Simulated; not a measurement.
Wanted: the native input for a run.

| Property | Result |
| --- | --- |
| Task | single point |
| Functional | PBE |
| Potentials or basis | built-in PAW |
| Cutoff | 420 eV (not typed: the program's choice for these potentials) |
| k mesh | 5 × 5 × 6 |
| Occupations | fermi-dirac, width 0.05 eV |
| Spin | no spin polarisation |

MgTi:

```
CELL_PARAMETERS angstrom
6.13823 0.00000 0.00000
-3.06912 5.31586 0.00000
0.00000 0.00000 4.83678
ATOMIC_POSITIONS crystal
Ti 0.14869 0.85131 0.50000
Ti 0.14869 0.29738 0.50000
Ti 0.70262 0.85131 0.50000
Ti 0.00000 0.00000 0.00000
Mg 0.66667 0.33333 0.50000
Mg 0.49379 0.98758 0.00000
Mg 0.49379 0.50621 0.00000
Mg 0.01242 0.50621 0.00000
```

The cell comes from a database or a generator and needn't be the stable form of this composition.

These files were run (other wordings do the same):

input.yaml

```yaml
crystal:
  lattice:
    - [6.1382307671, 0.0, 0.0]
    - [-3.0691153835, 5.3158637786, 0.0]
    - [0.0, 0.0, 4.836781]
  atoms:
    - { symbol: Ti, position: [0.148692, 0.851308, 0.5] }
    - { symbol: Ti, position: [0.148692, 0.297384, 0.5] }
    - { symbol: Ti, position: [0.702616, 0.851308, 0.5] }
    - { symbol: Ti, position: [0.0, 0.0, 0.0] }
    - { symbol: Mg, position: [0.6666666667, 0.3333333333, 0.5] }
    - { symbol: Mg, position: [0.493792, 0.987584, 0.0] }
    - { symbol: Mg, position: [0.493792, 0.506208, 0.0] }
    - { symbol: Mg, position: [0.012416, 0.506208, 0.0] }
hamiltonian:
  xc: pbe
  pseudopotentials: { kind: paw }
kpoints:
  mp_grid: { grid: [5, 5, 6] }
scf:
  occupations: { method: fermi_dirac, width: 0.05 }
output:
  forces: true
  stress: true
  eigenvalues: true
```

Potentials or basis: built-in PAW.

Run with:

```console
$ dft run input.yaml --threads 4 --pin off --max-ram 10240MiB --backend cpu --events-out ev --progress --plain --runs-dir out
```

It gave:

* Pressure: -0.4 GPa
* Largest force: 0.090 eV/Å
* Band gap on the k mesh: none (metal or under the smearing width)

It took 3.6 s on 4 threads of Arm Neoverse V1, with other jobs on the host, peak memory 0.54 GiB.
